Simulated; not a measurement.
**BN: energy over two strains**

How does the energy of BN (Fmm2, No. 42; 2 atoms in the cell) change over two coordinates at once? A grid of runs gives the map.

Method: DFT PBE+D3(BJ), scalar-relativistic, plane waves, PAW.

17 further runs of the same task are left out: 17 set aside as unsound or not needed.

### Step 1. Starting point

It takes space group Fmm2 (No. 42, orthorhombic). The conventional cell has a = 2.503 Å, b = 6.991 Å, c = 4.332 Å, α = 90.00°, β = 90.00°, γ = 90.00°. B (site symmetry mm2) is surrounded by 3 N at 1.44 Å. N (site symmetry mm2) is surrounded by 3 B at 1.44 Å.

Coordinates:

```
B N
1.0
     0.00000    3.49532    2.16609
     1.25163    0.00000    2.16609
     1.25163    3.49532    0.00000
B N
1 1
Cartesian
  1.2516 3.4953 0.0002
  1.2516 3.4953 2.8881
```

The structure comes from the Materials Project (structure only).

### Step 2. A first look at the start

The input, input.yaml:

```yaml
crystal:
  lattice:
    - [0.0, 3.49531583, 2.16609124]
    - [1.2516321, 0.0, 2.16609124]
    - [1.2516321, 3.49531583, 0.0]
  atoms:
    - { symbol: B, position: [4.865e-05, 4.865e-05, 0.99995135] }
    - { symbol: "N", position: [0.66665134, 0.66665134, 0.33334866] }
basis:
  ecutwfc: 520.0
kpoints:
  mp_grid: { grid: [8, 8, 8] }
hamiltonian:
  xc: pbe
  pseudopotentials: { kind: paw, paw: { folder: soft_1 } }
  dispersion: d3bj
scf:
  occupations: { method: gaussian, width: 0.1 }
output:
  forces: true
  stress: true
  eigenvalues: true
```

Started as:

```
$ dft run input.yaml --threads 1 --pin off --max-ram 2048MiB --backend cpu --events-out ev --progress --plain --runs-dir out
```

The log of the run, cut to the lines that bear on the results:

```text
Warning: RAYON_NUM_THREADS=1 ignored (pool sized by the plan → 1); use --threads N
[...]
Pseudopotentials: kind: paw
Pseudopotential: B, paw, valence charge 3, recommended cutoff 420 eV (normal), <dir>
Pseudopotential: N, paw, valence charge 5, recommended cutoff 420 eV (normal), <dir>
Functional definition: PBE
[...]
Crystal: 2 atoms, lattice volume = 18.953 Å³
Basis set: ecut = 520 eV, 505 PW (Γ), exchange–correlation on 64×40×60 points (8 copies of the dense FFT grid, shifted against one another)
Bands: 8, of which v1, the nominal top of the filled ones, is band 4 counted from 1 (3 counted from 0)
Symmetry: 4 space group operations
Space group: Fmm2 (ITA 42), of the structure as read, at distance tolerance 2.7e-5 Å
[...]
SCF iter   8: F=-542.689510 eV  HF=-542.689510 eV  |F-HF|=1.85e-11  |Δ(HF+E_count)|=   5.13e-9  Δρ=4.37e-7  dr2=2.00e-11  ethr=6.14e-11  ⟨swp⟩=1.5  Hψ=2313  notcnv=0
[...]
SCF converged after 8 iterations
Free energy (F): -542.689510 eV
[...]
E sigma→0 (E₀):  -542.689510 eV
Fermi energy:    6.262778 eV
[...]
--- Forces (eV/Å), atoms counted from 1 ---
  atom   1  B     -0.00000000     0.00000000     0.00940814
  atom   2  N      0.00000000    -0.00000000    -0.00940716
[...]
--- Stress (GPa, compression-positive) ---
        1.470248       0.000000       0.000000
        0.000000      -1.017385      -0.000000
        0.000000      -0.000000       1.511990
  P = ⅓ Tr σ = 0.6550 GPa (6.550 kbar)
--- Band table (eV; the first three rows and the last of 95) ---
  k-point 0: bands = ["-13.5390", "-0.1563", "2.9067", "2.9136", "9.1871", "15.8608", "15.9201", "17.2876"]
[...]
```

Wall time 1.2 s (1 thread of AMD EPYC 9R45 (Zen 5), shared host); peak memory 0.36 GiB.

Read-out: pressure 0.7 GPa, largest force 0.01 eV/Å, gap on this mesh 3.83 eV. By this gap the next run takes a mesh of 12×12×12 and a smearing of 0.02 eV.

### Step 3. The relaxation

input.yaml, as its differences from that of step 2:

```diff
@@ -11,3 +11,3 @@
 kpoints:
-  mp_grid: { grid: [8, 8, 8] }
+  mp_grid: { grid: [12, 12, 12] }
 hamiltonian:
@@ -17,3 +17,3 @@
 scf:
-  occupations: { method: gaussian, width: 0.1 }
+  occupations: { method: gaussian, width: 0.02 }
 output:
@@ -22 +22,10 @@
   eigenvalues: true
+  write_density: true
+  write_potential: true
+  elf: true
+  volumetric_format: npy
+relax:
+  adjacent_minimum: "off"
+  f_tol: 0.005
+  max_steps: 80
+  cell: { stress_tol: 0.05 }
```

Started as:

```
$ dft run input.yaml --threads 1 --pin off --max-ram 2048MiB --backend cpu --events-out ev --progress --plain --runs-dir out
```

The log of the run:

```text
Warning: RAYON_NUM_THREADS=1 ignored (pool sized by the plan → 1); use --threads N
Engine: dft, x86_64-unknown-linux-gnu
[... 4 set-up lines as earlier in the session ...]
  parameter kappa = 0.804
  parameter beta = 0.06672455060314922
  exchange = pbe_x(kappa = kappa, mu = beta*pi^2/3)
  correlation = pbe_c(beta = beta)
Crystal: 2 atoms, lattice volume = 18.953 Å³
Basis set: ecut = 520 eV, 505 PW (Γ), exchange–correlation on 64×40×60 points (8 copies of the dense FFT grid, shifted against one another)
Bands: 8, of which v1, the nominal top of the filled ones, is band 4 counted from 1 (3 counted from 0)
[... 2 set-up lines as earlier in the session ...]
k-points: 280 of 1728 (time reversal used)
Non-local potential: B, projectors of the file, l = 0: 2, l = 1: 2, l = 2: 1
Non-local potential: N, projectors of the file, l = 0: 2, l = 1: 2, l = 2: 1
PAW form: soft (Blöchl's): semilocal exchange-correlation on the pseudo side does not see the compensation charge
PAW one-centre angular grid: B, 110 points (default); XC on 64 Gauss nodes
PAW one-centre angular grid: N, 110 points (default); XC on 64 Gauss nodes
Initial density: superposition of atomic densities (chi_scale 0.1, normalization cell, long waves kept (reshape's long-wave potential 0.01 eV rms))
Initial wavefunctions: pseudopotential atomic-orbital guess
Functional: x = pbe(κ = 0.804, μ = 0.2195149727645171), c = pbe(β = 0.06672455060314922)
SCF iter   1: F=—  HF=-544.060453 eV  |F-HF|=—  |Δ(HF+E_count)|=         —  Δρ=1.43e-1  dr2=3.88e0  ethr=3.10e-3  ⟨swp⟩=4.9  Hψ=15485  notcnv=0
preconditioner: auto → none  [insulator: Δε(μ)=5.398 eV  Ē_g=19.700 eV  σ=0.020 eV  W_gap=1.00  n_scr=2 (ndim 8)  ℏωp=24.1 eV  f_vac=0.000  D(μ)=0.00/eV (n_scr^D=0)  ε∞_Penn≈2.5]
SCF iter   2: F=—  HF=-542.823331 eV  |F-HF|=—  |Δ(HF+E_count)|=    1.24e0  Δρ=6.91e-2  dr2=4.93e-1  ethr=3.10e-3  ⟨swp⟩=3.0  Hψ=7618  notcnv=0
SCF iter   3: F=—  HF=-542.696763 eV  |F-HF|=—  |Δ(HF+E_count)|=   1.27e-1  Δρ=2.29e-2  dr2=5.76e-2  ethr=3.10e-3  ⟨swp⟩=2.3  Hψ=5036  notcnv=0
SCF iter   4: F=—  HF=-542.689780 eV  |F-HF|=—  |Δ(HF+E_count)|=   6.98e-3  Δρ=8.13e-3  dr2=6.95e-3  ethr=7.20e-4  ⟨swp⟩=2.1  Hψ=4279  notcnv=0
SCF iter   5: F=—  HF=-542.689560 eV  |F-HF|=—  |Δ(HF+E_count)|=   2.20e-4  Δρ=1.21e-3  dr2=1.41e-4  ethr=8.69e-5  ⟨swp⟩=3.1  Hψ=4636  notcnv=0
SCF iter   6: F=—  HF=-542.689593 eV  |F-HF|=—  |Δ(HF+E_count)|=   3.28e-5  Δρ=1.33e-4  dr2=2.12e-6  ethr=1.76e-6  ⟨swp⟩=2.0  Hψ=3338  notcnv=0
SCF iter   7: F=—  HF=-542.689593 eV  |F-HF|=—  |Δ(HF+E_count)|=   3.26e-7  Δρ=6.57e-6  dr2=4.63e-9  ethr=1.25e-9  ⟨swp⟩=6.7  Hψ=14745  notcnv=0
SCF iter   8: F=-542.689593 eV  HF=-542.689593 eV  |F-HF|=1.67e-11  |Δ(HF+E_count)|=   4.85e-9  Δρ=3.91e-7  dr2=1.64e-11  ethr=5.79e-11  ⟨swp⟩=5.0  Hψ=10532  notcnv=0
SCF 1 converged in 8 iterations: F = -542.689593 eV  dr2 = 1.64e-11
relax step   1: F+E_penalty+E_count = -542.68959300 eV  Δ(F+E_penalty+E_count) = +0.000e0 eV  max|allowed force component| = 9.381e-3 eV/Å  Δτ_max = 0.0000 Å  P = +0.654 GPa  Ω = 18.953 Å³  (8 SCF iters, accepted)
Crystal: 2 atoms, lattice volume = 18.666 Å³
Initial density: handed on by an earlier stage of this run
Initial wavefunctions: those handed on with the density
iter 1 solved again at ethr=7.83e-6 eV; its pass at ethr=3.10e-3 eV (dr2=6.27e-4 eV) is discarded
SCF iter   1: F=—  HF=-542.691571 eV  |F-HF|=—  |Δ(HF+E_count)|=         —  Δρ=1.69e-3  dr2=7.01e-4  ethr=7.83e-6  ⟨swp⟩=1.6  Hψ=20751  notcnv=0
preconditioner: auto → none  [insulator: Δε(μ)=3.781 eV  Ē_g=18.506 eV  σ=0.020 eV  W_gap=1.00  n_scr=2 (ndim 8)  ℏωp=24.3 eV  f_vac=0.012  D(μ)=0.00/eV (n_scr^D=0)  ε∞_Penn≈2.7]
SCF iter   2: F=—  HF=-542.691532 eV  |F-HF|=—  |Δ(HF+E_count)|=   3.90e-5  Δρ=9.25e-4  dr2=1.06e-4  ethr=7.83e-6  ⟨swp⟩=3.0  Hψ=4061  notcnv=0
SCF iter   3: F=—  HF=-542.691562 eV  |F-HF|=—  |Δ(HF+E_count)|=   3.00e-5  Δρ=3.73e-4  dr2=2.49e-5  ethr=1.33e-6  ⟨swp⟩=2.5  Hψ=3368  notcnv=0
SCF iter   4: F=—  HF=-542.691564 eV  |F-HF|=—  |Δ(HF+E_count)|=   1.95e-6  Δρ=8.52e-5  dr2=6.09e-7  ethr=3.11e-7  ⟨swp⟩=2.7  Hψ=3325  notcnv=0
SCF iter   5: F=-542.691565 eV  HF=-542.691565 eV  |F-HF|=2.44e-9  |Δ(HF+E_count)|=   7.64e-7  Δρ=6.06e-6  dr2=3.37e-9  ethr=2.50e-9  ⟨swp⟩=9.4  Hψ=15464  notcnv=0
SCF 2 converged in 5 iterations: F = -542.691565 eV  dr2 = 3.37e-9
relax step   2: F+E_penalty+E_count = -542.69156519 eV  Δ(F+E_penalty+E_count) = -1.972e-3 eV  max|allowed force component| = 7.585e-3 eV/Å  Δτ_max = 0.0000 Å  P = +0.096 GPa  Ω = 18.666 Å³  energy of the carried Pulay correction = +2.033e-5 eV  (5 SCF iters, dr2 threshold 2.00e-7 eV, accepted)
Crystal: 2 atoms, lattice volume = 17.990 Å³
Basis set: ecut = 520 eV, 501 PW (Γ), exchange–correlation on 64×40×60 points (8 copies of the dense FFT grid, shifted against one another)
iter 1 solved again at ethr=4.93e-5 eV; its pass at ethr=3.10e-3 eV (dr2=3.95e-3 eV) is discarded
SCF iter   1: F=—  HF=-542.693175 eV  |F-HF|=—  |Δ(HF+E_count)|=         —  Δρ=4.26e-3  dr2=4.44e-3  ethr=4.93e-5  ⟨swp⟩=1.1  Hψ=21565  notcnv=0
preconditioner: auto → none  [insulator: Δε(μ)=3.624 eV  Ē_g=18.622 eV  σ=0.020 eV  W_gap=1.00  n_scr=2 (ndim 8)  ℏωp=24.8 eV  f_vac=0.000  D(μ)=0.00/eV (n_scr^D=0)  ε∞_Penn≈2.8]
SCF iter   2: F=—  HF=-542.692613 eV  |F-HF|=—  |Δ(HF+E_count)|=   5.62e-4  Δρ=2.26e-3  dr2=6.16e-4  ethr=4.93e-5  ⟨swp⟩=2.9  Hψ=4371  notcnv=0
SCF iter   3: F=—  HF=-542.692711 eV  |F-HF|=—  |Δ(HF+E_count)|=   9.81e-5  Δρ=8.49e-4  dr2=1.24e-4  ethr=7.70e-6  ⟨swp⟩=2.2  Hψ=4254  notcnv=0
SCF iter   4: F=—  HF=-542.692736 eV  |F-HF|=—  |Δ(HF+E_count)|=   2.43e-5  Δρ=2.17e-4  dr2=3.69e-6  ethr=1.55e-6  ⟨swp⟩=2.9  Hψ=3397  notcnv=0
SCF iter   5: F=-542.692740 eV  HF=-542.692740 eV  |F-HF|=6.26e-9  |Δ(HF+E_count)|=   4.36e-6  Δρ=1.10e-5  dr2=9.53e-9  ethr=2.50e-9  ⟨swp⟩=7.1  Hψ=16245  notcnv=0
SCF 3 converged in 5 iterations: F = -542.692740 eV  dr2 = 9.53e-9
relax step   3: F+E_penalty+E_count = -542.69274012 eV  Δ(F+E_penalty+E_count) = -1.175e-3 eV  max|allowed force component| = 3.716e-3 eV/Å  Δτ_max = 0.0002 Å  P = -0.236 GPa  Ω = 17.990 Å³  energy of the carried Pulay correction = +6.956e-5 eV  (5 SCF iters, dr2 threshold 2.00e-7 eV, accepted)
Crystal: 2 atoms, lattice volume = 18.182 Å³
iter 1 solved again at ethr=5.83e-6 eV; its pass at ethr=3.10e-3 eV (dr2=4.66e-4 eV) is discarded
SCF iter   1: F=—  HF=-542.692904 eV  |F-HF|=—  |Δ(HF+E_count)|=         —  Δρ=1.21e-3  dr2=3.56e-4  ethr=5.83e-6  ⟨swp⟩=2.0  Hψ=20274  notcnv=0
preconditioner: auto → none  [insulator: Δε(μ)=3.659 eV  Ē_g=18.568 eV  σ=0.020 eV  W_gap=1.00  n_scr=2 (ndim 8)  ℏωp=24.6 eV  f_vac=0.008  D(μ)=0.00/eV (n_scr^D=0)  ε∞_Penn≈2.8]
SCF iter   2: F=—  HF=-542.692876 eV  |F-HF|=—  |Δ(HF+E_count)|=   2.75e-5  Δρ=6.49e-4  dr2=5.18e-5  ethr=4.44e-6  ⟨swp⟩=2.7  Hψ=3369  notcnv=0
SCF iter   3: F=—  HF=-542.692888 eV  |F-HF|=—  |Δ(HF+E_count)|=   1.17e-5  Δρ=2.54e-4  dr2=1.15e-5  ethr=6.47e-7  ⟨swp⟩=2.4  Hψ=3194  notcnv=0
SCF iter   4: F=—  HF=-542.692890 eV  |F-HF|=—  |Δ(HF+E_count)|=   1.58e-6  Δρ=6.03e-5  dr2=3.00e-7  ethr=1.43e-7  ⟨swp⟩=2.8  Hψ=3347  notcnv=0
SCF iter   5: F=-542.692890 eV  HF=-542.692890 eV  |F-HF|=1.29e-9  |Δ(HF+E_count)|=   3.73e-7  Δρ=3.76e-6  dr2=1.32e-9  ethr=2.50e-9  ⟨swp⟩=8.9  Hψ=15289  notcnv=0
SCF 4 converged in 5 iterations: F = -542.692890 eV  dr2 = 1.32e-9
relax step   4: F+E_penalty+E_count = -542.69289004 eV  Δ(F+E_penalty+E_count) = -1.499e-4 eV  max|allowed force component| = 2.632e-3 eV/Å  Δτ_max = 0.0000 Å  P = -0.059 GPa  Ω = 18.182 Å³  energy of the carried Pulay correction = +5.542e-5 eV  (5 SCF iters, dr2 threshold 2.00e-7 eV, accepted)
Crystal: 2 atoms, lattice volume = 18.146 Å³
iter 1 solved again at ethr=2.22e-7 eV; its pass at ethr=3.10e-3 eV (dr2=1.78e-5 eV) is discarded
SCF iter   1: F=—  HF=-542.692904 eV  |F-HF|=—  |Δ(HF+E_count)|=         —  Δρ=2.39e-4  dr2=1.48e-5  ethr=2.22e-7  ⟨swp⟩=2.0  Hψ=19458  notcnv=0
preconditioner: auto → none  [insulator: Δε(μ)=3.657 eV  Ē_g=18.582 eV  σ=0.020 eV  W_gap=1.00  n_scr=2 (ndim 8)  ℏωp=24.7 eV  f_vac=0.001  D(μ)=0.00/eV (n_scr^D=0)  ε∞_Penn≈2.8]
SCF iter   2: F=—  HF=-542.692900 eV  |F-HF|=—  |Δ(HF+E_count)|=   3.84e-6  Δρ=1.23e-4  dr2=1.92e-6  ethr=1.85e-7  ⟨swp⟩=2.5  Hψ=3262  notcnv=0
SCF iter   3: F=—  HF=-542.692900 eV  |F-HF|=—  |Δ(HF+E_count)|=   2.55e-7  Δρ=4.30e-5  dr2=3.34e-7  ethr=2.40e-8  ⟨swp⟩=2.4  Hψ=3231  notcnv=0
SCF iter   4: F=-542.692900 eV  HF=-542.692900 eV  |F-HF|=1.04e-8  |Δ(HF+E_count)|=   9.28e-8  Δρ=1.11e-5  dr2=9.96e-9  ethr=1.26e-10  ⟨swp⟩=5.8  Hψ=11751  notcnv=0
SCF 5 converged in 4 iterations: F = -542.692900 eV  dr2 = 9.96e-9
relax step   5: F+E_penalty+E_count = -542.69290004 eV  Δ(F+E_penalty+E_count) = -1.000e-5 eV  max|allowed force component| = 1.526e-3 eV/Å  Δτ_max = 0.0000 Å  P = -0.024 GPa  Ω = 18.146 Å³  energy of the carried Pulay correction = +5.802e-5 eV  (4 SCF iters, dr2 threshold 1.00e-8 eV, accepted)
Basis set: ecut = 520 eV, 505 PW (Γ), exchange–correlation on 60×40×54 points (8 copies of the dense FFT grid, shifted against one another)
Initial wavefunctions: pseudopotential atomic-orbital guess (no wavefunctions were taken with the density)
iter 1 solved again at ethr=6.61e-8 eV; its pass at ethr=3.10e-3 eV (dr2=5.29e-6 eV) is discarded
SCF iter   1: F=—  HF=-542.692839 eV  |F-HF|=—  |Δ(HF+E_count)|=         —  Δρ=4.30e-5  dr2=3.47e-8  ethr=6.61e-8  ⟨swp⟩=3.4  Hψ=21975  notcnv=0
preconditioner: auto → none  [insulator: Δε(μ)=3.656 eV  Ē_g=18.580 eV  σ=0.020 eV  W_gap=1.00  n_scr=2 (ndim 8)  ℏωp=24.7 eV  f_vac=0.002  D(μ)=0.00/eV (n_scr^D=0)  ε∞_Penn≈2.8]
SCF iter   2: F=—  HF=-542.692839 eV  |F-HF|=—  |Δ(HF+E_count)|=   5.43e-7  Δρ=2.19e-5  dr2=9.29e-9  ethr=4.33e-10  ⟨swp⟩=2.6  Hψ=3154  notcnv=0
SCF iter   3: F=—  HF=-542.692840 eV  |F-HF|=—  |Δ(HF+E_count)|=   8.07e-8  Δρ=1.86e-6  dr2=5.66e-10  ethr=1.16e-10  ⟨swp⟩=2.1  Hψ=3313  notcnv=0
SCF iter   4: F=-542.692840 eV  HF=-542.692840 eV  |F-HF|=3.87e-12  |Δ(HF+E_count)|=  1.57e-10  Δρ=3.76e-7  dr2=1.09e-11  ethr=1.00e-12  ⟨swp⟩=4.2  Hψ=9934  notcnv=0
SCF 6 converged in 4 iterations: F = -542.692840 eV  dr2 = 1.09e-11
relax step   6: F+E_penalty+E_count = -542.69283953 eV  Δ(F+E_penalty+E_count) = +6.052e-5 eV  max|allowed force component| = 1.528e-3 eV/Å  Δτ_max = 0.0000 Å  P = -0.021 GPa  Ω = 18.146 Å³  stress off target by 3.08e-2 GPa  SCF on the basis re-selected at this cell (its energy is not comparable with the rows above)  (4 SCF iters)
basis re-selected at this cell: Δ(F+E_penalty+E_count) = +6.052e-5 eV, ΔP = +0.003 GPa vs the last step (what re-selecting the basis moved, of the pressure what is left beyond the Pulay correction that the steps carried, after the strain that the cell walked since its last selection, with what the two solves' SCF thresholds leave and, on support functions, any second-order correction that the steps lacked; it is no measure of the basis error at this ecutwfc). The dense FFT grid was sized anew with the basis: this SCF ran on 30×20×27 points, the steps before it on 32×20×30, so part of this shift can come from that change (see relax.cell in the input reference). This SCF's stress stands 3.08e-2 GPa from its target on what of the cell is left free (relax.cell.stress_tol is 5.00e-2 GPa) and its largest allowed force component is 1.53e-3 eV/Å (relax.f_tol is 5.00e-3 eV/Å): within both
SCF converged after 4 iterations
Free energy (F): -542.692840 eV
Harris-Foulkes:  -542.692840 eV  (|F-HF|=3.87e-12)
Internal energy: -542.692840 eV  (E = F + TS)
E sigma→0 (E₀):  -542.692840 eV
Fermi energy:    6.620433 eV
--- Per-component energies (eV) ---
  E_band       = -19.548263
  E_kinetic    = 181.317046
  E_local      = -332.217975  (includes V_loc(G=0)·N_el)
  E_nonlocal   = 43.143176
  E_hartree    = 112.712680
  E_xc         = -91.967711
  E_vxc        = -113.428228  (∫ρ·V_xc dr)
  E_paw        = -207.037935  (= ΣΔE_a)
  E_vpaw       = -23.787607  (= ΣTr[D̂ρ^β])
  E_aug_tail   = -0.000030  (compensation charges beyond the density's cutoff)
  E_ewald      = -248.361802
  E_disp       = -0.280288  (pairwise vdW)
  E_smearing   = -0.000000  (= −TS)
  E_closure    = 0.000000  (closes the sum)
  Σ components = -542.692840   (vs F -542.692840, Δ=0.00e0)
--- Forces (eV/Å), atoms counted from 1 ---
  atom   1  B     -0.00000000     0.00000000     0.00152819
  atom   2  N      0.00000000    -0.00000000    -0.00152826
  max |Σ_I F_I| component: 7.17e-8 eV/Å
--- Stress (GPa, compression-positive) ---
       -0.027536      -0.000000      -0.000000
       -0.000000      -0.003355      -0.000000
       -0.000000      -0.000000      -0.030753
  P = ⅓ Tr σ = -0.0205 GPa (-0.205 kbar)
--- Band table (eV; the first three rows and the last of 280) ---
  k-point 0: bands = ["-13.1091", "0.5509", "3.3583", "3.3630", "9.8802", "16.2669", "16.3638", "17.7943"]
  k-point 1: bands = ["-12.9690", "0.6726", "2.7995", "3.1016", "10.2073", "16.2570", "16.8837", "17.2930"]
  k-point 2: bands = ["-12.5572", "1.0239", "1.4084", "2.4736", "11.0579", "15.9388", "16.1271", "18.4838"]
  k-point 279: bands = ["-9.9544", "-4.3237", "0.5722", "4.4062", "10.7764", "14.1666", "17.1385", "18.7901"]
--- Relaxed structure (5 steps of the walk, 5 accepted, 1 SCFs on fresh bases) ---
  F+E_penalty+E_count = -542.69283953 eV   max|allowed force component| = 1.528e-3 eV/Å   (the final SCF, on the basis selected at the relaxed cell)
  cell:  # Å, volume = 18.1464 Å³
    - [8.424660823580113e-18, 3.337889225353595, 2.168389351480353]
    - [1.2535755125792494, 3.129310315843527e-18, 2.168389351480353]
    - [1.2535755125792494, 3.337889225353595, -1.815952893767748e-19]
  atoms:
    - { symbol: B, position: [0.000102258233731852, 0.00010225823373196302, 0.9998977417662679] }
    - { symbol: N, position: [0.6665977317662681, 0.6665977317662681, 0.33340226823373165] }
```

It took 21 s on 1 thread of AMD EPYC 9R45 (Zen 5), shared host; peak memory 0.46 GiB.

The steps of the relaxation:

| step | energy from step 1 (eV/cell) | largest force component (eV/Å) | pressure (GPa) | volume (Å³) |
| --- | --- | --- | --- | --- |
| 1 | 0.0000 | 0.0094 | 0.65 | 18.95 |
| 2 | -0.0020 | 0.0076 | 0.10 | 18.67 |
| 3 | -0.0031 | 0.0037 | -0.24 | 17.99 |
| 4 | -0.0033 | 0.0026 | -0.06 | 18.18 |
| 5 | -0.0033 | 0.0015 | -0.02 | 18.15 |
| 6 | -0.0032 | 0.0015 | -0.02 | 18.15 |

Step 1 is the start. Step 6 repeats the geometry before it on a plane-wave basis chosen anew for that cell, so its energy need not be comparable with the rows above.

Lengths and angles in the start's conventional setting:

|  | before | after | change |
| --- | --- | --- | --- |
| a (Å) | 2.503 | 2.507 | +0.2 % |
| b (Å) | 6.991 | 6.676 | -4.5 % |
| c (Å) | 4.332 | 4.337 | +0.1 % |
| volume (Å³/atom) | 9.48 | 9.07 | -4.3 % |
| shortest distance (Å) | 1.444 | 1.446 | +0.1 % |
| space group (0.01 Å) | Fmm2 | Fmm2 | same |

Forces and stress were held to the start's 4 operations: a distortion of lower symmetry was not tested.

Axes a, b and c in the maps are those of this run's conventional cell (a, b, c = 2.507, 6.676, 4.337 Å).

Density in a lattice plane of the grid's cell (edges 2.51 and 4.34 Å, at 0.000 of the third edge), which holds B and N.

Ten even steps from '0' (0.15 e/Å³) to '9' (3.65 e/Å³):
```
11111100011111
22110000000112
43210000000123
65321000001235
98631000001368
99852100012589
99863211123689
99754221224579
65543211123455
22222110112222
00111111111110
00001122211000
00001234321000
00012356532100
00013689863100
00125899985210
11236899986321
12245799975422
11234556554321
01122222222211
```
Columns run along the first of these edges and rows up along the second, over one cell in 14 and 20 even steps from the bottom left corner. Atoms in the plane (fractional): B at (0.00, 0.00), B at (0.50, 0.50), N at (0.00, 0.67), N at (0.50, 0.17).

ELF in the same plane.

Ten even steps from ' ' (0.01) to '@' (0.92):
```
    ::--==============--::..
****++==::::......::::==++**
@@@@%%**--..      ..--**%%@@
@@@@%%##++::      ::++##%%@@
****####**==::..::==**####**
..::++####**--::--**####++::
  ::**%%@@%%++--++##@@%%**::
--++%%@@@@%%==..==%%@@@@%%++
##%%@@@@@@**..  ::**@@@@@@%%
####%%%%**--      --**%%%%##
========--::..    ::--======
....::::==++******++==::::..
    ..--**%%@@@@@@%%**--..  
    ::++##%%@@@@@@%%##++::  
..::==**####******####**==::
::--**####++::..::++####**--
--++##@@%%**::  ::**%%@@%%++
..==%%@@@@%%++--++%%@@@@%%==
  ::**@@@@@@%%##%%@@@@@@**..
    --**%%%%######%%%%**--  
```
Columns run along the first of these edges and rows up along the second, over one cell in 14 and 20 even steps from the bottom left corner. Atoms in the plane (fractional): B at (0.00, 0.00), B at (0.50, 0.50), N at (0.00, 0.67), N at (0.50, 0.17).

Both are smooth fields of the valence electrons: close to the nuclei they are not physical.

Maxima of ELF outside the ion cores: 0.93 on the N–B line, 0.7 Å from N.

(Part 1 of 4 ends here.)
